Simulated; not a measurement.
# K3ScF6: Na on a K site, part 2 of 3

Aim: put Na on a K site into a supercell of K3ScF6, relax it, and see where its spin, its levels and any extra charge sit.

DFT PBE, scalar-relativistic, plane waves, PAW.

### 4 The neutral defect

File input.yaml:

```yaml
crystal:
  lattice:
    - [8.953266, 0.0, 0.0]
    - [0.0, 8.953266, 0.0]
    - [0.0, 0.0, 8.953266]
  atoms:
    - { symbol: Na, position: [0.7622178539, 0.7739235983, 0.7486244156], spin: 0.2 }
    - { symbol: K, position: [0.2529192487, 0.2392843864, 0.7453745298] }
    - { symbol: K, position: [0.2499561586, 0.7589634209, 0.2466837993] }
    - { symbol: K, position: [0.7219952133, 0.277468985, 0.2537908446] }
    - { symbol: K, position: [0.2234105021, 0.2584831596, 0.2443119824] }
    - { symbol: K, position: [0.7520538918, 0.7755597469, 0.2585644313] }
    - { symbol: K, position: [0.7516245, 0.2400917627, 0.7552117057] }
    - { symbol: K, position: [0.2799855464, 0.7208774574, 0.7454222233] }
    - { symbol: K, position: [0.5061350419, 0.505660343, 0.4990782093] }
    - { symbol: K, position: [0.0012463092, -0.0035774487, 0.5034594112] }
    - { symbol: K, position: [-0.0010891343, 0.5023292203, -0.0004224976] }
    - { symbol: K, position: [0.497737255, -0.0018460851, -0.001712934] }
    - { symbol: Sc, position: [-0.0088352361, -0.006501475, -0.0038244312] }
    - { symbol: Sc, position: [0.5064865385, 0.5034567106, -0.0041717089] }
    - { symbol: Sc, position: [0.5023879964, 0.0014395364, 0.500130761] }
    - { symbol: Sc, position: [3.62149e-05, 0.4994762987, 0.5072389474] }
    - { symbol: F, position: [0.2141472494, 0.5736075515, 0.4683649993] }
    - { symbol: F, position: [0.7199738978, 0.0494972704, 0.4585786666], spin: 0.2 }
    - { symbol: F, position: [0.7188474216, 0.429684521, -0.0276539472], spin: 0.2 }
    - { symbol: F, position: [0.2036355336, 0.9339928837, 0.9384519759] }
    - { symbol: F, position: [0.5547701449, 0.5529805761, 0.2138903483] }
    - { symbol: F, position: [1.0539588283, 0.9814784217, 0.215454378] }
    - { symbol: F, position: [0.0543048321, 0.4981279311, 0.7252610478], spin: 0.2 }
    - { symbol: F, position: [0.5140725601, 0.0748015072, 0.7158954981], spin: 0.2 }
    - { symbol: F, position: [0.7872010316, 0.4230277407, 0.5323138656], spin: 0.2 }
    - { symbol: F, position: [0.2850947582, 0.9453085941, 0.5345869841] }
    - { symbol: F, position: [0.2904835805, 0.5690577004, 1.028891195] }
    - { symbol: F, position: [0.7832408222, 0.0586670235, 0.0618416861], spin: 0.2 }
    - { symbol: F, position: [0.448547275, 0.2136610299, 0.4359035713] }
    - { symbol: F, position: [-0.0831207407, 0.7118462774, 0.5288209674], spin: 0.2 }
    - { symbol: F, position: [1.0585755299, 0.210573278, 0.9813523593] }
    - { symbol: F, position: [0.5644960697, 0.7138675353, -0.075202984], spin: 0.2 }
    - { symbol: F, position: [0.5664204972, 0.7926961244, 0.5715800579], spin: 0.2 }
    - { symbol: F, position: [1.0721236646, 0.2819768162, 0.5013170203] }
    - { symbol: F, position: [-0.0819969619, 0.7787598412, 0.0002193154], spin: 0.2 }
    - { symbol: F, position: [0.4497788047, 0.2896102529, 1.0559092205] }
    - { symbol: F, position: [0.4536927327, 0.4550306825, 0.7794078474], spin: 0.2 }
    - { symbol: F, position: [-0.0846123511, -0.0065453763, 0.7799730781], spin: 0.2 }
    - { symbol: F, position: [0.9692075027, 0.4948693308, 0.2826735611] }
    - { symbol: F, position: [0.4853792222, 0.9261611963, 0.2845426819] }
magnetization:
  spin_polarized: true
basis:
  ecutwfc: 420
  fft_grid_basis: typed
kpoints:
  mp_grid: { grid: [2, 2, 2] }
hamiltonian:
  xc: pbe
scf:
  occupations: { method: gaussian, width: 0.05 }
output:
  forces: true
  stress: false
  eigenvalues: true
  bader: true
  write_density: true
  volumetric_format: npy
  populations: true
```

The run is started by

```console
dft run input.yaml --threads 4 --pin off --max-ram 10240MiB --backend cpu --events-out ev --progress --plain --runs-dir out
```

Log:

```text
Warning: RAYON_NUM_THREADS=4 ignored (pool sized by the plan → 4); use --threads N
[... 11 set-up lines as earlier in the session ...]
Crystal: 40 atoms, lattice volume = 717.703 Å³
Basis set: ecut = 420 eV, 13949 PW (Γ), exchange–correlation on 120×120×120 points (8 copies of the dense FFT grid, shifted against one another)
Bands: 202, of which v1, the nominal top of the filled ones, is band 160 counted from 1 (159 counted from 0)
[... 2 set-up lines as earlier in the session ...]
Magnetic group: BNS 1.1 (UNI 1), of the structure as read, at distance tolerance 9.0e-5 Å
k-points: 8
[... 9 set-up lines as earlier in the session ...]
Initial density: superposition of atomic densities (chi_scale 0.1, normalization cell, long waves kept (reshape's long-wave potential 0.14 eV rms))
Starting moments: Σ|m| = 2.6 μB on 13 of 40 sites
[... 2 set-up lines as earlier in the session ...]
SCF iter   1: F=—  HF=-46452.355202 eV  |F-HF|=—  |Δ(HF+E_count)|=         —  Δρ=7.91e-2 (↑7.91e-2 ↓6.91e-2)  dr2=1.43e2  dr2_m=4.78e-1  M=0.000 μB ∫|m|=0.462 μB  β_m=0.30  ethr=3.10e-3  ⟨swp⟩=6.5  Hψ=12427  notcnv=0  defer=227
Mixer restart at iter 1: flushing history
preconditioner: auto → Resta (q_TF=auto, 2.385 Å⁻¹)  ε∞=3.7  [insulator: Δε(μ)=3.214 eV  Ē_g=13.542 eV  σ=0.050 eV  W_gap=1.00  n_scr=170 (ndim 8)  ℏωp=22.3 eV  f_vac=0.006  D(μ)=0.00/eV (n_scr^D=0)  ε∞_Penn≈3.7]
spin=Collinear: Resta preconditioning applied to the charge; magnetization (m = ρ↑ − ρ↓) channel mixes plain (no charge-response kernel on spin).
SCF iter   2: F=—  HF=-46410.246945 eV  |F-HF|=—  |Δ(HF+E_count)|=    4.21e1  Δρ=2.50e-2 (↑2.50e-2 ↓2.07e-2)  dr2=2.15e1  dr2_m=2.76e-1  M=0.000 μB ∫|m|=0.284 μB  β_m=0.36  ethr=3.10e-3  ⟨swp⟩=3.8  Hψ=6657  notcnv=0  defer=520
SCF iter   3: F=—  HF=-46407.481639 eV  |F-HF|=—  |Δ(HF+E_count)|=    2.77e0  Δρ=1.29e-2 (↑1.12e-2 ↓1.29e-2)  dr2=6.63e0  dr2_m=1.02e-1  M=0.000 μB ∫|m|=0.176 μB  β_m=0.61  ethr=3.10e-3  ⟨swp⟩=2.2  Hψ=5878  notcnv=0  defer=520
SCF iter   4: F=—  HF=-46411.463283 eV  |F-HF|=—  |Δ(HF+E_count)|=    3.98e0  Δρ=6.34e-3 (↑6.34e-3 ↓6.02e-3)  dr2=9.10e-1  dr2_m=1.47e-3  M=0.000 μB ∫|m|=0.038 μB  β_m=0.61  ethr=2.07e-3  ⟨swp⟩=3.8  Hψ=6084  notcnv=0  defer=511
SCF iter   5: F=—  HF=-46411.341194 eV  |F-HF|=—  |Δ(HF+E_count)|=   1.22e-1  Δρ=2.12e-3 (↑2.07e-3 ↓2.12e-3)  dr2=1.47e-1  dr2_m=6.50e-5  M=0.000 μB ∫|m|=0.012 μB  β_m=0.72  ethr=2.84e-4  ⟨swp⟩=3.6  Hψ=5762  notcnv=0  defer=475
SCF iter   6: F=—  HF=-46411.381480 eV  |F-HF|=—  |Δ(HF+E_count)|=   4.03e-2  Δρ=5.35e-4 (↑5.23e-4 ↓5.35e-4)  dr2=8.10e-3  dr2_m=2.58e-5  M=0.000 μB ∫|m|=0.002 μB  β_m=0.74  ethr=4.60e-5  ⟨swp⟩=3.2  Hψ=4729  notcnv=0  defer=468
SCF iter   7: F=—  HF=-46411.390396 eV  |F-HF|=—  |Δ(HF+E_count)|=   8.92e-3  Δρ=2.77e-4 (↑2.60e-4 ↓2.77e-4)  dr2=2.17e-3  dr2_m=4.72e-6  M=0.000 μB ∫|m|=0.001 μB  β_m=0.87  ethr=2.53e-6  ⟨swp⟩=2.5  Hψ=6124  notcnv=0  defer=460
SCF iter   8: F=—  HF=-46411.393017 eV  |F-HF|=—  |Δ(HF+E_count)|=   2.62e-3  Δρ=1.90e-4 (↑1.89e-4 ↓1.90e-4)  dr2=6.51e-4  dr2_m=5.64e-8  M=0.000 μB ∫|m|=0.000 μB  β_m=0.75  ethr=6.78e-7  ⟨swp⟩=2.0  Hψ=5376  notcnv=0  defer=460
SCF iter   9: F=—  HF=-46411.392969 eV  |F-HF|=—  |Δ(HF+E_count)|=   4.77e-5  Δρ=4.69e-5 (↑4.69e-5 ↓4.69e-5)  dr2=6.00e-5  dr2_m=9.75e-9  M=0.000 μB ∫|m|=0.000 μB  β_m=0.79  ethr=2.03e-7  ⟨swp⟩=2.0  Hψ=5296  notcnv=0  defer=460
SCF iter  10: F=—  HF=-46411.392978 eV  |F-HF|=—  |Δ(HF+E_count)|=   8.49e-6  Δρ=1.24e-5 (↑1.24e-5 ↓1.23e-5)  dr2=5.40e-6  dr2_m=3.86e-10  M=0.000 μB ∫|m|=0.000 μB  β_m=0.89  ethr=1.88e-8  ⟨swp⟩=2.0  Hψ=5476  notcnv=0  defer=460
SCF iter  11: F=—  HF=-46411.392982 eV  |F-HF|=—  |Δ(HF+E_count)|=   4.51e-6  Δρ=1.20e-5 (↑1.20e-5 ↓1.20e-5)  dr2=2.47e-6  dr2_m=2.76e-12  M=0.000 μB ∫|m|=0.000 μB  β_m=0.74  ethr=1.69e-9  ⟨swp⟩=2.0  Hψ=5344  notcnv=0  defer=460
SCF iter  12: F=—  HF=-46411.392982 eV  |F-HF|=—  |Δ(HF+E_count)|=   1.79e-7  Δρ=1.87e-6 (↑1.85e-6 ↓1.87e-6)  dr2=1.27e-7  dr2_m=2.76e-11  M=0.000 μB ∫|m|=0.000 μB  β_m=0.85  ethr=7.71e-10  ⟨swp⟩=2.0  Hψ=5344  notcnv=0  defer=460
SCF iter  13: F=-46411.392982 eV  HF=-46411.392982 eV  |F-HF|=3.35e-9  |Δ(HF+E_count)|=   8.27e-8  Δρ=9.14e-7 (↑8.59e-7 ↓9.14e-7)  dr2=2.03e-8  dr2_m=1.30e-11  M=0.000 μB ∫|m|=0.000 μB  ethr=3.13e-11  ⟨swp⟩=11.2  Hψ=17130  notcnv=0
SCF 1 converged in 13 iterations: F = -46411.392982 eV  dr2 = 2.03e-8
WARN: the starting moments were not kept: the SCF closed with an absolute magnetisation of 4.3e-6 μB, where they sum to 2.6 μB in size (13 sites). That is at most 0.1 of that sum. Measured as dr2_m measures the in/out step, that magnetisation stands 1.5e-12 eV from none, at or under the dr2_threshold of 1.0e-7 eV: it is no larger than a step whose dr2_m would equal this threshold. The system may hold no moment; this SCF shows only that its start led to no more than that. To try another start: raise the starting moments (crystal.atoms[].spin, magnetization.per_species, magnetization.initial_magnetization, or on a non-collinear deck that types none of these the spinor_matrix: blocks that start its atoms; where the total moment is fixed, keep their sum and leave initial_magnetization as it is; typed ones take the place of any that the run laid by itself, positive ones on a crystal's lanthanoids without a Hubbard term where scf.initial_density.shell_occupations: [] is typed) or, if the notice of its spin-set hold's release reads "site moments contracting" or "site moments show no strong build", lengthen the hold (scf.mixing.spin_hold: { on: { confirm: 4 } }). Each may lead to a state that holds a moment. A second SCF, from the converged charge density, with the starting moments and any scf.initial_density.shell_occupations laid on it anew, would have followed, and was not run: the deck does not ask for one (magnetization.retry_lost_moments is false, the default). To let it run, set magnetization.retry_lost_moments: true and run the deck again, where that key's refused combinations let it; where memory then withholds it, that run's warning says so.
SCF converged after 13 iterations
Magnetization: 0.0000 μB (160.0000 up, 160.0000 down)
Absolute magnetization: 0.0000 μB (∫|ρ↑−ρ↓|, with the PAW one-centre terms)
Spin contamination: 0.0000 ħ² per cell (⟨S²⟩ above its minimum at these occupations)
Per-site moments (μB) at R_I (Å): [(-6.4672209311280044e-9, 0.9773700565373402), (-4.8059476613820234e-9, 1.0956784079978672), (-9.210439554374992e-10, 1.0753660546063464), (-6.5486163662616485e-9, 1.0985073549737463), (2.7974228123380476e-11, 1.0937619944387624), (-5.3127245953448865e-9, 1.1107830954257107), (-1.0112145292361331e-8, 1.071461472094327), (-4.090938846319675e-9, 1.0987444418418555), (-4.6850622749462794e-9, 1.0697490968738774), (-4.813895367026554e-9, 1.069379661167904), (-4.353099690090247e-9, 1.0336778084726417), (-4.737735952670153e-9, 1.0823516446169135), (-4.1139472500180784e-8, 0.8379765158626106), (-4.410029155294316e-8, 0.8347899280779413), (-4.2971571591661766e-8, 0.8371464123829516), (-4.1815642199609654e-8, 0.8297885239663543), (-7.438907824090245e-9, 0.8490408775240144), (1.6034564749301477e-7, 0.8371464123829516), (1.5645576008640764e-7, 0.8347899280779413), (-6.3207316410956915e-9, 0.8423199746182357), (-8.656270659233113e-9, 0.8448925380694017), (-6.820223197771919e-9, 0.8435660221734942), (1.519909098709301e-7, 0.8297885239663543), (1.4468456425369305e-7, 0.8427746153231457), (1.484195859218328e-7, 0.8403354731910817), (-7.154277214638925e-9, 0.8385669498296602), (-7.291091917810232e-9, 0.842620798129478), (1.546967844299942e-7, 0.8404928137285838), (-8.376242700402267e-9, 0.8426854980495909), (1.3739629709229121e-7, 0.8460773986891572), (-9.109741457932007e-9, 0.8412556070165543), (1.4111610498228308e-7, 0.8476991990593756), (1.3872268907458882e-7, 0.8484688785472644), (-5.733253638457638e-9, 0.8465272560233305), (1.4194392797217565e-7, 0.8379765158626106), (-8.566369818208314e-9, 0.8466730487073534), (1.5008552371600211e-7, 0.8419418753779467), (1.2064566506644329e-7, 0.8461081847446948), (-1.1362023111666787e-8, 0.83732154344685), (-4.638961117029788e-9, 0.845694237222791)]
Free energy (F): -46411.392982 eV
Harris-Foulkes:  -46411.392982 eV  (|F-HF|=3.35e-9)
Internal energy: -46411.392982 eV  (E = F + TS)
E sigma→0 (E₀):  -46411.392982 eV
Fermi energy:    3.994021 eV
--- Per-component energies (eV) ---
  E_band       = -3157.124321
  E_kinetic    = 8933.417371
  E_local      = -27755.797942  (includes V_loc(G=0)·N_el)
  E_nonlocal   = 2321.031667
  E_hartree    = 10298.721720
  E_xc         = -3879.941663
  E_vxc        = -4862.238142  (∫ρ·V_xc dr)
  E_paw        = -17487.573066  (= ΣΔE_a)
  E_vpaw       = -2391.026572  (= ΣTr[D̂ρ^β])
  E_aug_tail   = 0.049735  (compensation charges beyond the density's cutoff)
  E_ewald      = -18841.300805
  E_smearing   = -0.000000  (= −TS)
  E_closure    = 0.000000  (closes the sum)
  Σ components = -46411.392982   (vs F -46411.392982, Δ=0.00e0)
--- Forces (eV/Å), atoms counted from 1 ---
  atom   1  Na    -0.02732516     0.00944744     0.00552774
  atom   2  K      0.01192800     0.00688868     0.00132708
  atom   3  K     -0.00346447     0.00479323     0.01520860
  atom   4  K     -0.01061658    -0.00319339     0.01071398
  atom   5  K      0.01650335    -0.00624546     0.00888809
  atom   6  K      0.00082353    -0.00014667     0.00860408
  atom   7  K     -0.00043682     0.00291685    -0.01021213
  atom   8  K      0.00259353    -0.00097313    -0.02591929
  atom   9  K     -0.00834112     0.00331205     0.00709474
  atom  10  K      0.00471638    -0.00509926    -0.00711602
  atom  11  K     -0.00009230    -0.00278133    -0.00178457
  atom  12  K     -0.00705921     0.00518241     0.00578293
  atom  13  Sc     0.00657860    -0.00588002     0.00508940
  atom  14  Sc     0.00559977    -0.02010275     0.00195198
  atom  15  Sc    -0.00389187    -0.01187667     0.01429993
  atom  16  Sc     0.01828930    -0.00249130    -0.00581655
  atom  17  F     -0.01290852    -0.01219345    -0.00357272
  atom  18  F     -0.00711950     0.00571260     0.00191047
  atom  19  F     -0.01519168     0.01234660    -0.00495544
  atom  20  F     -0.00600043     0.00565813     0.00212904
  atom  21  F     -0.00676788     0.00439030    -0.01658874
  atom  22  F     -0.00435322     0.00753727    -0.01261569
  atom  23  F     -0.00725982     0.00490023     0.00322014
  atom  24  F     -0.00071083    -0.00632651    -0.00642207
  atom  25  F      0.01048758     0.00667815     0.00090304
  atom  26  F      0.01005937     0.00442510    -0.00477879
  atom  27  F      0.01596763    -0.00821438    -0.00112343
  atom  28  F     -0.00105516    -0.00361612    -0.00516217
  atom  29  F      0.00082026     0.00204817    -0.00531602
  atom  30  F      0.01882166    -0.01830934    -0.01312496
  atom  31  F     -0.01639451    -0.00241280     0.00680980
  atom  32  F     -0.00033324    -0.01535703     0.00945225
  atom  33  F     -0.00329400     0.00809643    -0.00541267
  atom  34  F      0.00016105     0.00465838    -0.00994978
  atom  35  F      0.01214013     0.00786886     0.00308704
  atom  36  F      0.00053490     0.01733345    -0.01458276
  atom  37  F      0.00570392     0.00050162     0.02727193
  atom  38  F      0.00281891    -0.00220429     0.01111160
  atom  39  F     -0.00509915     0.00217025     0.00232732
  atom  40  F      0.00316696     0.00060000     0.00171646
  max |Σ_I F_I| component: 4.23e-5 eV/Å
--- Band table (eV; the first three rows and the last of 16) ---
  k-point 0 ↑: bands = ["-47.1072", "-45.0825", "-45.0412", "-45.0222", "-45.0173", "-25.3992", "-25.3701", "-25.3056", "-25.2292", "-25.2184", "-25.2115", "-25.1350", "-25.0692", "-25.0131", "-24.8423", "-24.6743", "-23.9341", "-23.9319", "-23.9061", "-23.8965", "-23.8961", "-23.8780", "-23.8730", "-23.8649", "-23.8488", "-23.8471", "-23.8436", "-23.8402", "-19.1045", "-19.0748", "-19.0570", "-18.6911", "-18.6242", "-18.6158", "-18.6047", "-18.5397", "-18.4767", "-18.4750", "-18.4511", "-18.4432", "-18.4289", "-18.3775", "-18.3642", "-18.3110", "-18.2171", "-18.1783", "-18.1649", "-18.1474", "-18.1441", "-18.1397", "-18.1272", "-18.0820", "-18.0718", "-18.0610", "-18.0451", "-8.9477", "-8.9173", "-8.9066", "-8.8802", "-8.8607", "-8.8312", "-8.8293", "-8.8232", "-8.8128", "-8.7824", "-8.7688", "-8.7589", "-8.7414", "-8.7341", "-8.7139", "-8.7020", "-8.6967", "-8.6872", "-8.6820", "-8.6508", "-8.6200", "-8.5768", "-8.5531", "-8.5386", "-8.5104", "-8.5012", "-8.4727", "-8.3846", "-8.3554", "-8.3314", "-8.2180", "-8.2033", "-8.1779", "-1.1036", "-1.0316", "-0.9839", "-0.9750", "-0.9534", "-0.9305", "-0.9230", "-0.8997", "-0.8866", "-0.8777", "-0.8559", "-0.8130", "-0.7836", "-0.7602", "-0.7231", "-0.6636", "-0.6337", "-0.6073", "-0.5527", "-0.4995", "-0.4888", "-0.4289", "-0.4048", "-0.3778", "-0.3641", "-0.3399", "-0.3257", "-0.3040", "-0.2899", "-0.2682", "-0.2600", "-0.2316", "-0.2236", "-0.2143", "-0.2041", "-0.1810", "0.0881", "0.1417", "0.1429", "0.1721", "0.1876", "0.2117", "0.2372", "0.2379", "0.2608", "0.2881", "0.3090", "0.3245", "0.3371", "0.3607", "0.3717", "0.4119", "0.4218", "0.4385", "0.4560", "0.4735", "0.4923", "0.5089", "0.5137", "0.5387", "0.5533", "0.5622", "0.5785", "0.5872", "0.5945", "0.6120", "0.6325", "0.6434", "0.6553", "0.6635", "0.6965", "0.7251", "7.2468", "7.7710", "7.7937", "7.8221", "7.8416", "7.8522", "7.8621", "7.8754", "7.8771", "7.8868", "7.8995", "7.9109", "7.9268", "9.1136", "9.1864", "9.2006", "9.2501", "9.4710", "9.5211", "9.6038", "9.6674", "9.6930", "9.8188", "9.8556", "10.1076", "10.1472", "10.2354", "10.3615", "10.4270", "10.6117", "10.7626", "10.7831", "10.8158", "10.8436", "10.9317", "10.9685", "11.0136", "11.1303", "11.1962", "11.2360", "11.2722", "11.2949"]
[... 3 lines left out ...]
--- Löwdin populations: 40 sites ---
  site symbol       q [e]    m [muB]
     0     Na      8.1812    -0.0000
     1      K      8.1457    -0.0000
     2      K      8.1440    -0.0000
     3      K      8.1462    -0.0000
     4      K      8.1419    -0.0000
     5      K      8.1455    -0.0000
     6      K      8.1441    -0.0000
     7      K      8.1464    -0.0000
     8      K      8.1435    -0.0000
     9      K      8.1447    -0.0000
    10      K      8.1464    -0.0000
    11      K      8.1435    -0.0000
    12     Sc      9.6051    -0.0000
    13     Sc      9.6007    -0.0000
    14     Sc      9.6029    -0.0000
    15     Sc      9.6055    -0.0000
    16      F      7.6251    -0.0000
    17      F      7.6098     0.0000
    18      F      7.6097     0.0000
    19      F      7.6141    -0.0000
    20      F      7.6203    -0.0000
    21      F      7.6193    -0.0000
    22      F      7.6044     0.0000
    23      F      7.6197     0.0000
    24      F      7.6164     0.0000
    25      F      7.6119    -0.0000
    26      F      7.6177    -0.0000
    27      F      7.6127     0.0000
    28      F      7.6145    -0.0000
    29      F      7.6155     0.0000
    30      F      7.6153    -0.0000
    31      F      7.6147     0.0000
    32      F      7.6169     0.0000
    33      F      7.6232    -0.0000
    34      F      7.6089     0.0000
    35      F      7.6196    -0.0000
    36      F      7.6176     0.0000
    37      F      7.6216     0.0000
    38      F      7.6124    -0.0000
    39      F      7.6235    -0.0000
  spilling = 0.003212 (of n_electrons = 320.000000)
--- Bader charges: 40 sites ---
  site symbol  charge [e]  shift [e]    m [muB]
     0     Na      0.9131     0.0003     0.0000
     1      K      0.8972     0.0000     0.0000
     2      K      0.8899     0.0000     0.0000
     3      K      0.8947     0.0000     0.0000
     4      K      0.8953     0.0000     0.0000
     5      K      0.8976     0.0000     0.0000
     6      K      0.8908     0.0000     0.0000
     7      K      0.8932     0.0000     0.0000
     8      K      0.8855     0.0000     0.0000
     9      K      0.8817     0.0000     0.0000
    10      K      0.8805     0.0000     0.0000
    11      K      0.8870     0.0000     0.0000
    12     Sc      2.1690     0.0014     0.0000
    13     Sc      2.1707     0.0013     0.0000
    14     Sc      2.1698     0.0013     0.0000
    15     Sc      2.1697     0.0014     0.0000
    16      F     -0.8109     0.0002     0.0000
    17      F     -0.8032     0.0003     0.0000
    18      F     -0.8004     0.0003     0.0000
    19      F     -0.8086     0.0002     0.0000
    20      F     -0.8090     0.0002     0.0000
    21      F     -0.8091     0.0002     0.0000
    22      F     -0.8011     0.0003     0.0000
    23      F     -0.8067     0.0002     0.0000
    24      F     -0.8051     0.0002     0.0000
    25      F     -0.8058     0.0003     0.0000
    26      F     -0.8073     0.0002     0.0000
    27      F     -0.8046     0.0002     0.0000
    28      F     -0.8066     0.0002     0.0000
    29      F     -0.8140     0.0001     0.0000
    30      F     -0.8074     0.0002     0.0000
    31      F     -0.8133     0.0001     0.0000
    32      F     -0.8137     0.0001     0.0000
    33      F     -0.8085     0.0002     0.0000
    34      F     -0.8070     0.0002     0.0000
    35      F     -0.8087     0.0002     0.0000
    36      F     -0.8049     0.0002     0.0000
    37      F     -0.8129     0.0001     0.0000
    38      F     -0.8086     0.0003     0.0000
    39      F     -0.8083     0.0002     0.0000
  estimated error of the sums over rays = 3.4e-4 e
```

It took 2.3 min on 4 threads of Arm Neoverse V2, shared host; peak memory 3.6 GiB.

Density of the defect cell less that of the perfect one in a lattice plane of the grid's cell (edges 8.95 and 8.95 Å, at 0.745 of the third edge), which holds Na and K.

Values in e/Å³, 12 rows by 12 columns:
```
 -0.59  -0.16  -0.01  -0.02  -0.01  -0.17  -0.86  -0.16  -0.01  -0.01   0.18   0.75
 -0.02  -0.02  -0.26  -1.04  -0.08   0.00  -0.01   0.00  -0.20   1.69  -0.08   0.02
  0.00  -0.03  -1.05  -0.55   1.40   0.09   0.02  -0.01  -1.19   9.30  -0.40  -0.02
 -0.01   0.00  -0.09   1.32   1.53   0.07  -0.01   0.00  -0.30  -1.24  -0.29  -0.02
 -0.52   0.45   0.06   0.08   0.07  -0.07  -0.69  -0.15  -0.02  -0.03  -0.02  -0.15
 -8.44   7.08   0.18   0.01   0.06   1.23  -7.93  -0.69  -0.02   0.00  -0.02  -0.81
 -0.46   0.56   0.05  -0.01   0.08   2.37   1.06  -0.09  -0.01  -0.01  -0.01  -0.15
 -0.01   0.01  -0.11  -0.48  -0.07   0.08   0.06   0.00  -0.10  -0.46  -0.08  -0.01
  0.00   0.00  -0.16  -0.01   0.12   0.01   0.02   0.00  -0.13  -0.01   0.05   0.00
 -0.01   0.00   0.10   0.63   0.18   0.08   0.42   0.17   0.09   0.53   0.14   0.01
 -0.65  -0.16   0.00   0.02   0.01   0.22   7.34   1.25   0.04   0.03   0.12   0.35
 -8.81  -0.74  -0.02   0.01  -0.01  -0.76 -10.72  -0.57  -0.01   0.02   0.61   6.89
```
Columns run along the first of these edges and rows up along the second, over one cell in 12 and 12 even steps from the bottom left corner. Atoms in the plane (fractional): Na at (0.76, 0.77), K at (0.25, 0.24), K at (0.75, 0.24), K at (0.28, 0.72).

[end of part 2 of 3]
